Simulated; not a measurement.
# C₂HClF₂Si: a spread of methods and bases, part 2 of 2

Gaussian basis; the settings change from run to run. Earlier steps stand in the parts before.

## 9. wB97/aug-cc-pVDZ

This run has atoms shaken by 0.15 Å, a grid of angular degree 23.

in.yaml reads:

```yaml
crystal:
  periodic: [false, false, false]
  atoms:
    - {symbol: C, position_ang: [0.288615, -2.062388, 0.705607]}
    - {symbol: C, position_ang: [0.186743, -0.689518, 0.283976]}
    - {symbol: Si, position_ang: [-0.301470, 0.823520, -0.527845]}
    - {symbol: F, position_ang: [-1.504695, 1.055003, -1.283047]}
    - {symbol: F, position_ang: [1.305025, 1.622079, -1.216752]}
    - {symbol: Cl, position_ang: [-0.444508, 2.315148, 0.840163]}
    - {symbol: H, position_ang: [0.536530, -2.607592, 1.026015]}
basis:
  gaussian: {orbitals: aug-cc-pVDZ, final_grid: {core_spheres: 8, valence_spheres: 7, degree: 23}}
hamiltonian: {xc: {name: wB97}}
output: {forces: true}
```

Started as:

```console
> dft run in.yaml --threads 4 --pin off --events-out ev --progress --plain --max-ram 10444MiB
```

The log of the run:

```text
Functional definition: wB97
  name "wB97"
  cite "Chai & Head-Gordon, J. Chem. Phys. 128, 084106 (2008) doi:10.1063/1.2834918"
  cite "Becke, J. Chem. Phys. 107, 8554 (1997) doi:10.1063/1.475007"
  parameter omega = 0.4/bohr
  parameter cx1 = 1.13116
  parameter cx2 = -2.74915
  parameter cx3 = 12.0900
  parameter cx4 = -5.71642
  parameter css1 = -2.55352
  parameter css2 = 11.8926
  parameter css3 = -26.9452
  parameter css4 = 17.0927
  parameter cos1 = 3.99051
  parameter cos2 = -17.0066
  parameter cos3 = 1.07292
  parameter cos4 = 8.88211
  # The coefficients of nought are those of the uniform gas.
  exchange = spin_sum(e_x_unif_sr(omega)*poly(b97_u_x, 1, cx1, cx2, cx3, cx4)) + exact_x_lr(omega)
  correlation = spin_sum(e_c_pw_same_spin*poly(b97_u_same, 1, css1, css2, css3, css4))
      + integral(e_c_pw_opposite_spin*poly(b97_u_opposite, 1, cos1, cos2, cos3, cos4))
1532 factors; their error is unknown
669 factors; integrals over basis functions are off by at most 2.7e-5 eV
mean field evaluation 1: about -27909.2704 eV, gradient 5.4e1 eV
mean field evaluation 2: about -27905.2830 eV, gradient 7.3e1 eV
mean field evaluation 4: about -27915.0186 eV, gradient 4.8e0 eV
mean field evaluation 8: about -27915.0714 eV, gradient 1.2e-1 eV
mean field evaluation 16: about -27915.0064 eV, gradient 5.9e-4 eV
mean field -27915.00641324 eV, -1025.8575642156 hartree, gradient 4.3e-5 eV, S^2 0.000000; 0 other end points of the search recorded, 0 dependent functions left out
the calculation of the forces begins
reference -27915.00638809 eV, -1025.8575632913 hartree; 31, 31 occupied and 124, 124 virtual orbitals, 1532 factors
Total energy: -27915.00638809 eV, -1025.8575632913 hartree
Atom 0 at     0.288615    -2.062388     0.705607 Å, force   -21.111424    58.996220   -30.596264 eV/Å
Atom 1 at     0.186743    -0.689518     0.283976 Å, force     0.715763   -13.851562     3.572703 eV/Å
Atom 2 at    -0.301470     0.823520    -0.527845 Å, force    11.647279     2.616570     4.731501 eV/Å
Atom 3 at    -1.504695     1.055003    -1.283047 Å, force    -7.802191     0.378004    -6.037560 eV/Å
Atom 4 at     1.305025     1.622079    -1.216752 Å, force    -3.574701    -2.467962     0.640917 eV/Å
Atom 5 at    -0.444508     2.315148     0.840163 Å, force    -0.205374     0.243887     1.000076 eV/Å
Atom 6 at     0.536530    -2.607592     1.026015 Å, force    20.330648   -45.915157    26.688627 eV/Å
Dipole moment:    -0.325308    -0.813527     0.109855 e Å
```

Run time: 2.1 s. Hardware: 4 threads of Arm Neoverse V2, shared host; peak memory 0.34 GiB.

Largest force 69.731 eV/Å, dipole 4.24 D.

## 10. wPBEh/def2-TZVPD

Options: relativity set to scalar.

in.yaml reads:

```yaml
crystal:
  periodic: [false, false, false]
  atoms:
    - {symbol: C, position_ang: [0.493997, -1.811541, 0.694795]}
    - {symbol: C, position_ang: [0.205687, -0.737459, 0.233485]}
    - {symbol: Si, position_ang: [-0.226634, 0.873191, -0.432414]}
    - {symbol: F, position_ang: [-1.481308, 0.747352, -1.374354]}
    - {symbol: F, position_ang: [0.960451, 1.432868, -1.301255]}
    - {symbol: Cl, position_ang: [-0.640529, 2.191263, 1.032189]}
    - {symbol: H, position_ang: [0.749538, -2.763774, 1.101753]}
basis:
  gaussian: {orbitals: def2-TZVPD}
hamiltonian: {xc: {name: wPBEh}, pseudopotentials: {relativity: scalar}}
output: {forces: true}
```

The command is unchanged.

The log of the run:

```text
Functional definition: wPBEh
  name "wPBEh"
  cite "Heyd, Scuseria & Ernzerhof, J. Chem. Phys. 118, 8207 (2003) doi:10.1063/1.1564060"
  cite "Krukau, Vydrov, Izmaylov & Scuseria, J. Chem. Phys. 125, 224106 (2006) doi:10.1063/1.2404663"
  cite "Heyd & Scuseria, J. Chem. Phys. 120, 7274 (2004) doi:10.1063/1.1668634"
  cite "Ernzerhof & Perdew, J. Chem. Phys. 109, 3313 (1998) doi:10.1063/1.476928"
  cite "Perdew, Burke & Ernzerhof, Phys. Rev. Lett. 77, 3865 (1996) doi:10.1103/PhysRevLett.77.3865"
  parent pbe
  parameter a = 0.25
  parameter omega = 0.11/bohr
  exchange = wpbe_x - a*pbe_x_sr(omega) + a*exact_x_sr(omega)
  correlation = pbe_c
1397 factors; their error is unknown
105 factors; integrals over basis functions are off by at most 1.2e-5 eV
mean field evaluation 1: about -27965.6349 eV, gradient 6.0e1 eV
mean field evaluation 2: about -27961.1916 eV, gradient 7.9e1 eV
mean field evaluation 4: about -27972.2600 eV, gradient 4.3e0 eV
mean field evaluation 8: about -27972.3021 eV, gradient 1.4e-1 eV
mean field evaluation 16: about -27972.3581 eV, gradient 4.2e-4 eV
mean field -27972.35807000 eV, -1027.9651987272 hartree, gradient 4.7e-5 eV, S^2 0.000000; 0 other end points of the search recorded, 0 dependent functions left out
the calculation of the forces begins
reference -27972.35813547 eV, -1027.9652011331 hartree; 31, 31 occupied and 221, 221 virtual orbitals, 1397 factors
Total energy: -27972.35813547 eV, -1027.9652011331 hartree
Relativity: scalar
Atom 0 at     0.493997    -1.811541     0.694795 Å, force    -0.005178     0.017395    -0.006557 eV/Å
Atom 1 at     0.205687    -0.737459     0.233485 Å, force     0.001181    -0.000959    -0.010049 eV/Å
Atom 2 at    -0.226634     0.873191    -0.432414 Å, force     0.010770    -0.044070     0.048160 eV/Å
Atom 3 at    -1.481308     0.747352    -1.374354 Å, force    -0.012345     0.001088    -0.009411 eV/Å
Atom 4 at     0.960451     1.432868    -1.301255 Å, force     0.010454     0.007561    -0.008771 eV/Å
Atom 5 at    -0.640529     2.191263     1.032189 Å, force    -0.001674     0.006761    -0.007804 eV/Å
Atom 6 at     0.749538    -2.763774     1.101753 Å, force    -0.003208     0.012224    -0.005569 eV/Å
Dipole moment:     0.102004    -0.391581     0.269253 e Å
```

Run time: 6 s. Hardware: 4 threads of Arm Neoverse V2, shared host; peak memory 0.84 GiB.

Largest force 0.066 eV/Å, dipole 2.33 D.

## 11. The runs in one table

```
               level  charge  multiplicity  geometry  functions  energy (eV)   time
r2SCAN50/aug-cc-pVTZ       0             1   relaxed        307   -27924.418  9.5 s
      wB97X-V/6-31G*       1             2   relaxed        100   -27909.166   19 s
r2SCAN0/x2c-TZVPPall       0             3    shaken        222   -27980.758   90 s
 PBEsol/ANO-RCC-VTZP       0             1    shaken        202   -27916.748  3.9 s
      wB97M-V/6-31G*       0             1   relaxed        100   -27923.486  4.8 s
   B3LYP/aug-cc-pVDZ       0             1   relaxed        155   -27928.939  2.9 s
  B97M-V/aug-cc-pVTZ       0             1    scaled        307   -27914.823   14 s
    wB97/aug-cc-pVDZ       0             1    shaken        155   -27915.006  2.1 s
    wPBEh/def2-TZVPD       0             1   relaxed        252   -27972.358    6 s
```

## 12. Outcome

The summary covers parts 1 to 2.

| quantity | value |
| --- | --- |
| runs | 9 |
| quickest | wB97/aug-cc-pVDZ, 2.1 s |
| slowest | r2SCAN0/x2c-TZVPPall, 90 s |
| spread of total energies, same state and geometry | 48.9 eV |
| dipole, same state and geometry | 2.33 to 2.48 D |

**Reading.** r2SCAN0/x2c-TZVPPall took 42 times as long as wB97/aug-cc-pVDZ. The jobs differ in tasks and options as well as level. The totals spread over 49 eV; they can't be compared across methods or bases. Some of these runs are scalar-relativistic and others not, which shifts the totals of all-electron atoms past neon by several eV an atom and more; core potentials, where a basis has them, take the core out of the total altogether. At the PBE0-D4/def2-TZVP geometry and in the same state, the sound runs without point charges leave forces up to 1.86 eV/Å (B3LYP/aug-cc-pVDZ), against 69.7 eV/Å where the atoms were moved. At that geometry and state the dipole changes by 6 % between the lowest and highest value.
